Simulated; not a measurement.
# MnCl2 (R-3m): bands and what follows from them

What do the bands of MnCl2 (R-3m) imply? The runs give effective masses and transport coefficients.

The COD entry's cell or inner coordinates are ideal or old and differ from later refinements, so a difference from it is no clean test against experiment.

Method: DFT PBE+U (U_eff = 3.9 eV on Mn 3d), scalar-relativistic, plane waves, PAW.

3 further runs of the same task are left out: 3 set aside as unsound or not needed.

**1. Starting point**

The structure is trigonal, space group R-3m (No. 166). The conventional cell has a = 3.705 Å, b = 3.705 Å, c = 17.295 Å, α = 90.00°, β = 90.00°, γ = 120.00°. Mn (site symmetry -3m) has 6 Cl at 2.56 Å as nearest neighbours. Cl (site symmetry 3m) has 3 Mn at 2.56 Å as nearest neighbours.

Coordinates:

```cif
data_structure
_symmetry_space_group_name_H-M 'P 1'
_symmetry_Int_Tables_number 1
_cell_length_a 6.1489
_cell_length_b 6.1489
_cell_length_c 6.1489
_cell_angle_alpha 35.064
_cell_angle_beta 35.064
_cell_angle_gamma 35.064
_cell_volume 68.52
loop_
_atom_site_label
_atom_site_type_symbol
_atom_site_fract_x
_atom_site_fract_y
_atom_site_fract_z
_atom_site_occupancy
Mn1 Mn 0.00000 0.00000 0.00000 1
Cl1 Cl 0.25252 0.25252 0.25252 1
Cl2 Cl 0.74748 0.74748 0.74748 1
```

Origin of the cell: volume kept, shape and atoms relaxed. An earlier run on this cell at PBE+U (U_eff = 3.9 eV on Mn 3d) gave 2.26 GPa at 22.840 Å³/atom (8×8×8 mesh), mesh gap 3.89 eV, moments in the atoms' spheres Mn 4.50; Cl 0.07 μB.

**2. Bands on a fine mesh**

Contents of input.yaml:

```yaml
crystal:
  lattice:
    - [1.852312962, 1.0694333872, 5.7649236894]
    - [-1.852312962, 1.0694333872, 5.7649236894]
    - [0.0, -2.1388667744, 5.7649236894]
  atoms:
    - { symbol: Mn, position: [0.0, 0.0, 0.0], spin: 4.95 }
    - { symbol: Cl, position: [0.2525188148, 0.2525188148, 0.2525188148] }
    - { symbol: Cl, position: [0.7474811852, 0.7474811852, 0.7474811852] }
basis:
  ecutwfc: 420
  ecutrho_ratio: 4
kpoints:
  mp_grid: { grid: [8, 8, 8] }
hamiltonian:
  xc: pbe
  hubbard: { sites: [{ species: Mn, l: d, u_eff: 3.9 }] }
scf:
  occupations: { method: gaussian, width: 0.05 }
  lower_state_search: "off"
output:
  forces: true
  stress: true
  eigenvalues: true
  populations: true
  hubbard: { sites: [{ species: Mn, l: d }] }
  eigenstates:
    nscf_kmesh: { grid: [20, 20, 20] }
    de_dk: true
    e_range: [-2.5, 6.38984029423]
  write_density: true
  write_potential: true
  elf: true
  volumetric_format: npy
magnetization:
  spin_polarized: true
checkpoint:
  read: start.run
  write: ck
  compress: false
  write_wavefunctions: false
  write_every: 100000
```

The run starts from a saved state of the same cell, the folder start.run.

Run with:

```bash
> dft run input.yaml --threads 4 --pin off --max-ram 9216MiB --backend cpu --events-out ev --progress --plain --runs-dir out
```

The log of the run:

```text
Warning: checkpoint.read: spin seed differs: saved 57e63a871b15…, current 21c11316fcd7…; the loaded state replaces the seed-built initial guess (but the starting_ns of a DFT+U solve that opens without the state's occupation matrices), so the run may converge into the producing seed's basin, or, where the symmetry group that follows from this deck's starting moments and starting_ns does not hold the saved magnetisation, lose that magnetisation at its first build. Where atoms have moved since the state was saved, this difference can also decide whether moments are moved with them. A self-consistent run of this deck without the state starts from its starting moments and, under a DFT+U term, its starting_ns
Warning: checkpoint.read: basis.fft_grid_basis: the saved state records [[1, 0, -1], [0, 1, -1], [0, 0, 1]]; without it this run's FFT boxes would lie on [[1, -1, 0], [0, 1, 0], [0, -1, 1]]; this run lays them on the saved basis, on which the saved density and orbitals are stored
Warning: RAYON_NUM_THREADS=4 ignored (pool sized by the plan → 4); use --threads N
Mn: projections on atomic orbitals take those of the free atom [Ne] 3s2 3p6 3d5 4s2, of charge +0.00 (hamiltonian.pseudopotentials.projection_atoms); the dataset's partial waves leave at most 9.0e-7 of an orbital's norm unspanned inside its sphere
Cl: projections on atomic orbitals take those of the free atom [Ne] 3s2 3p5, of charge +0.00 (hamiltonian.pseudopotentials.projection_atoms); the dataset's partial waves leave at most 2.1e-7 of an orbital's norm unspanned inside its sphere
Engine: dft, x86_64-unknown-linux-gnu
Pseudopotentials: kind: paw
Pseudopotential: Mn, paw, valence charge 15, recommended cutoff 420 eV (normal), Mn.paw
Pseudopotential: Cl, paw, valence charge 7, recommended cutoff 420 eV (normal), Cl.paw
Functional definition: PBE
  parameter kappa = 0.804
  parameter beta = 0.06672455060314922
  exchange = pbe_x(kappa = kappa, mu = beta*pi^2/3)
  correlation = pbe_c(beta = beta)
Crystal: 3 atoms, lattice volume = 68.519 Å³
Basis set: ecut = 420 eV, 1333 PW (Γ), FFT grids on a1−a3, a2−a3, a3, exchange–correlation on 50×50×90 points (8 copies of the dense FFT grid, shifted against one another)
Bands: 21, of which v1, the nominal top of the filled ones, is band 15 counted from 1 (14 counted from 0)
Symmetry: 12 space group operations
Space group: R-3m (ITA 166), of the structure as read, at distance tolerance 4.1e-5 Å
Magnetic group: BNS 166.97 (UNI 1327), of the structure as read, at distance tolerance 4.1e-5 Å
k-points: 65 of 512
Non-local potential: Mn, projectors of the file, l = 0: 3, l = 1: 2, l = 2: 3, l = 3: 1
Non-local potential: Cl, projectors of the file, l = 0: 2, l = 1: 2, l = 2: 2
PAW form: soft (Blöchl's): semilocal exchange-correlation on the pseudo side does not see the compensation charge
PAW one-centre angular grid: Mn, 590 points (default); XC on 64 Gauss nodes
PAW one-centre angular grid: Cl, 110 points (default); XC on 64 Gauss nodes
Initial density: read from a saved state, or passed on in memory by an earlier SCF of this step, an earlier step, the calling program or the single point that the run made first
Starting moments: Σ|m| = 4.95 μB on 1 of 3 sites; this step starts from the density that it was given
Initial wavefunctions: pseudopotential atomic-orbital guess
Functional: x = pbe(κ = 0.804, μ = 0.2195149727645171), c = pbe(β = 0.06672455060314922)
iter 1 solved again at ethr=1.12e-7 eV; its pass at ethr=3.10e-3 eV (dr2=3.25e-5 eV) is discarded
SCF iter   1: F=—  HF=-6060.476397 eV  |F-HF|=—  |Δ(HF+E_count)|=         —  Δρ=4.35e-7 (↑4.35e-7 ↓3.84e-7)  dr2=2.16e-10  dr2_m=4.32e-11  M=5.000 μB ∫|m|=5.000 μB  β_m=0.30  ethr=1.12e-7  ⟨swp⟩=3.1  Hψ=20195  notcnv=0
eigensolver tolerance schedule: the retry pair's looser diagonalisation over-reported the residual by 149993.00 of it (diagonalisation noise at an unbounded share of the residual, at the tolerance the schedule requests for it); recorded, not acted on — ethr = c·dr2/N_el stays at c = 1.0e-1
preconditioner: auto → none  [insulator: Δε(μ)=3.890 eV  Ē_g=11.622 eV  σ=0.050 eV  W_gap=1.00  n_scr=16 (ndim 8)  ℏωp=20.6 eV  f_vac=0.083  D(μ)=0.00/eV (n_scr^D=0)  ε∞_Penn≈4.1]
SCF iter   2: F=—  HF=-6060.476400 eV  |F-HF|=—  |Δ(HF+E_count)|=   2.63e-6  Δρ=2.38e-7 (↑1.83e-7 ↓2.38e-7)  dr2=1.31e-11  dr2_m=2.44e-11  M=5.000 μB ∫|m|=5.000 μB  β_m=0.31  ethr=1.00e-12  ⟨swp⟩=3.8  Hψ=6553  notcnv=0
SCF iter   3: F=—  HF=-6060.476400 eV  |F-HF|=—  |Δ(HF+E_count)|=  1.36e-11  Δρ=1.65e-7 (↑1.49e-7 ↓1.65e-7)  dr2=2.80e-12  dr2_m=1.42e-11  M=5.000 μB ∫|m|=5.000 μB  β_m=0.63  ethr=1.00e-12  ⟨swp⟩=6.6  Hψ=12279  notcnv=0
SCF iter   4: F=-6060.476400 eV  HF=-6060.476400 eV  |F-HF|=9.09e-13  |Δ(HF+E_count)|=  2.82e-11  Δρ=4.76e-8 (↑4.71e-8 ↓4.76e-8)  dr2=3.34e-12  dr2_m=6.62e-13  M=5.000 μB ∫|m|=5.000 μB  ethr=1.00e-12  ⟨swp⟩=5.0  Hψ=10361  notcnv=0
SCF 1 converged in 4 iterations: F = -6060.476400 eV  dr2 = 3.34e-12
NSCF: frozen V_eff on 781 k-points
SCF converged after 4 iterations
Magnetization: 5.0000 μB (17.0000 up, 12.0000 down)
Absolute magnetization: 5.0002 μB (∫|ρ↑−ρ↓|, with the PAW one-centre terms)
Spin contamination: 0.0074 ħ² per cell (⟨S²⟩ above its minimum at these occupations)
Per-site moments (μB) at R_I (Å): [(4.49893935317375, 1.0539539341524977), (0.0653830552651128, 1.0539539341524977), (0.06538305526511264, 1.0539539341524982)]
Free energy (F): -6060.476400 eV
Harris-Foulkes:  -6060.476400 eV  (|F-HF|=9.09e-13)
Internal energy: -6060.476400 eV  (E = F + TS)
E sigma→0 (E₀):  -6060.476400 eV
Fermi energy:    6.027501 eV
--- Per-component energies (eV) ---
  E_band       = -419.606536
  E_kinetic    = 619.386067
  E_local      = -3545.334245  (includes V_loc(G=0)·N_el)
  E_nonlocal   = 311.499484
  E_hartree    = 1446.417490
  E_xc         = -324.294962
  E_vxc        = -384.619860  (∫ρ·V_xc dr)
  E_hubbard    = 0.463533  (on-site DFT+U / exact-exchange correction)
  E_vhub       = -9.277725  (the Hubbard potential's part of the band-sum identity)
  E_paw        = -2626.546090  (= ΣΔE_a)
  E_vpaw       = -304.095530  (= ΣTr[D̂ρ^β])
  E_aug_tail   = 0.000170  (compensation charges beyond the density's cutoff)
  E_ewald      = -1942.067845
  E_smearing   = -0.000000  (= −TS)
  E_closure    = 0.000000  (closes the sum)
  Σ components = -6060.476400   (vs F -6060.476400, Δ=0.00e0)
--- Forces (eV/Å), atoms counted from 1 ---
  atom   1  Mn    -0.00000000     0.00000000     0.00000000
  atom   2  Cl     0.00000000    -0.00000000    -0.00296663
  atom   3  Cl     0.00000000     0.00000000     0.00296663
  max |Σ_I F_I| component: 4.34e-19 eV/Å
--- Stress (GPa, compression-positive) ---
        2.294285       0.000000       0.000000
        0.000000       2.294285      -0.000000
        0.000000      -0.000000       2.204701
  P = ⅓ Tr σ = 2.2644 GPa (22.644 kbar)
--- Band table (eV; the first three rows and the last of 130) ---
  k-point 0 ↑: bands = ["-76.5473", "-45.2995", "-45.2865", "-45.2865", "-10.5284", "-9.6861", "-0.9246", "-0.5685", "-0.5685", "0.4467", "0.4467", "1.4948", "2.9282", "2.9282", "3.3004", "3.9844", "3.9844", "8.1658", "9.9562", "13.0370", "13.0370"]
  k-point 1 ↑: bands = ["-76.5473", "-45.2994", "-45.2873", "-45.2867", "-10.4453", "-9.6879", "-0.7923", "-0.5464", "-0.5162", "0.3645", "0.4116", "1.4072", "2.5705", "2.8687", "3.1443", "3.7626", "3.9135", "8.7503", "10.5308", "12.4279", "13.3360"]
  k-point 2 ↑: bands = ["-76.5472", "-45.2991", "-45.2893", "-45.2872", "-10.2314", "-9.6944", "-0.6139", "-0.4185", "-0.2929", "0.0459", "0.3990", "1.1943", "2.0284", "2.5122", "2.6202", "3.6162", "3.8231", "9.7695", "11.1622", "12.3999", "13.9188"]
  k-point 64 ↓: bands = ["-71.5127", "-40.3556", "-40.3470", "-40.3470", "-10.2199", "-9.8196", "1.0757", "2.1286", "2.2814", "2.2814", "2.9042", "2.9042", "8.4565", "8.4565", "8.5127", "9.1164", "9.1164", "10.5172", "10.6773", "14.2312", "14.2312"]
Occupation matrices written to <dir>
--- Löwdin populations: 3 sites ---
  site symbol       q [e]    m [muB]
     0     Mn     13.7585     4.7796
     1     Cl      7.5464     0.0956
     2     Cl      7.5464     0.0956
  spilling = 0.005127 (of n_electrons = 29.000000)
--- Occupation matrices: 1 shell (run DFT+U table (all-electron-ortho-atomic); ε = 3.34e-5) ---
  Mn0 d_3D: site group D3d (-3m)
  Mn0 d_3D up     Tr n = 4.9885  λ = 0.997 0.997 0.998 0.998 0.998  [2× xz 0.34 (Eg 1.00) Eg(1.00) | 2× x2-y2 0.34 (T2g 1.00) Eg(1.00) | z2 1.00 (T2g 1.00) A1g(1.00)]
  Mn0 d_3D dn     Tr n = 0.2447  λ = 0.019 0.020 0.020 0.093 0.093  [z2 1.00 (T2g 1.00) A1g(1.00) | 2× x2-y2 0.30 (T2g 1.00) Eg(1.00) | 2× xz 0.30 (Eg 1.00) Eg(1.00)]
  Tr n, λ and their labels are of the run-group-symmetrised matrices; stabiliser: 12 of 24 elements of G0×{1,Θ} (closed), max defect 2.9e-15 at τ = 7.1e-6
--- Fermi surface from the table of eigenstates not read: on its mesh, or on one of the eight of every second point, the electrons fill whole bands (an insulator's do; a metal wants a denser output.eigenstates.nscf_kmesh) ---
```

It took 15 s on 4 threads of Intel Xeon Platinum 8488C (Sapphire Rapids), shared host; peak memory 1.6 GiB.

Read off: volume 22.840 Å³/atom, pressure 2.26 GPa, mesh gap 3.89 eV, moments in the atoms' spheres Mn 4.50; Cl 0.07 μB.

The maps below are laid out on this run's own conventional cell (a, b, c = 3.705, 3.705, 17.295 Å).

Density in a lattice plane of the grid's cell (edges 3.70 and 17.29 Å, at 0.000 of the third edge), which holds Mn and Cl.

Ten even steps from ' ' (-0.05 e/Å³) to '@' (28.69 e/Å³):
```
            
            
            
            
            
            
            
            
            
            
            
            
            
            
            
            
            
            
            
@@..      ..
```
Columns run along the first of these edges and rows up along the second, over one cell in 6 and 20 even steps from the bottom left corner. Atoms in the plane (fractional): Mn at (0.00, 0.00), Cl at (0.00, 0.25), Cl at (0.00, 0.75).

ELF in the same plane.

Values, 12 rows by 6 columns:
```
0.06 0.13 0.65 0.78 0.65 0.13
0.41 0.16 0.02 0.04 0.02 0.16
0.21 0.85 0.66 0.04 0.66 0.85
0.40 0.20 0.09 0.10 0.09 0.20
0.01 0.11 0.65 0.81 0.65 0.11
0.00 0.00 0.01 0.02 0.01 0.00
0.01 0.11 0.65 0.81 0.65 0.11
0.40 0.20 0.09 0.10 0.09 0.20
0.21 0.85 0.66 0.04 0.66 0.85
0.41 0.16 0.02 0.04 0.02 0.16
0.06 0.13 0.65 0.78 0.65 0.13
0.90 0.53 0.09 0.08 0.09 0.53
```
Columns run along the first of these edges and rows up along the second, over one cell in 6 and 12 even steps from the bottom left corner. Atoms in the plane (fractional): Mn at (0.00, 0.00), Cl at (0.00, 0.25), Cl at (0.00, 0.75).

Both are smooth fields of the valence electrons: close to the nuclei they are not physical.

Spin density (up less down) in a lattice plane of the grid's cell (edges 3.70 and 17.29 Å, at 0.000 of the third edge), which holds Mn and Cl.

Ten even steps from '0' (0.00 e/Å³) to '9' (9.59 e/Å³):
```
000000
000000
000000
000000
000000
000000
000000
000000
000000
000000
000000
000000
000000
000000
000000
000000
000000
000000
000000
910001
```
Columns run along the first of these edges and rows up along the second, over one cell in 6 and 20 even steps from the bottom left corner. Atoms in the plane (fractional): Mn at (0.00, 0.00), Cl at (0.00, 0.25), Cl at (0.00, 0.75).

Outside the cores ELF peaks at 0.90 in the shell around Cl, 0.8 Å from Cl; 0.90 beside Cl, off the lines to its neighbours, 0.8 Å from Cl.

(Part 1 of 2 ends here.)
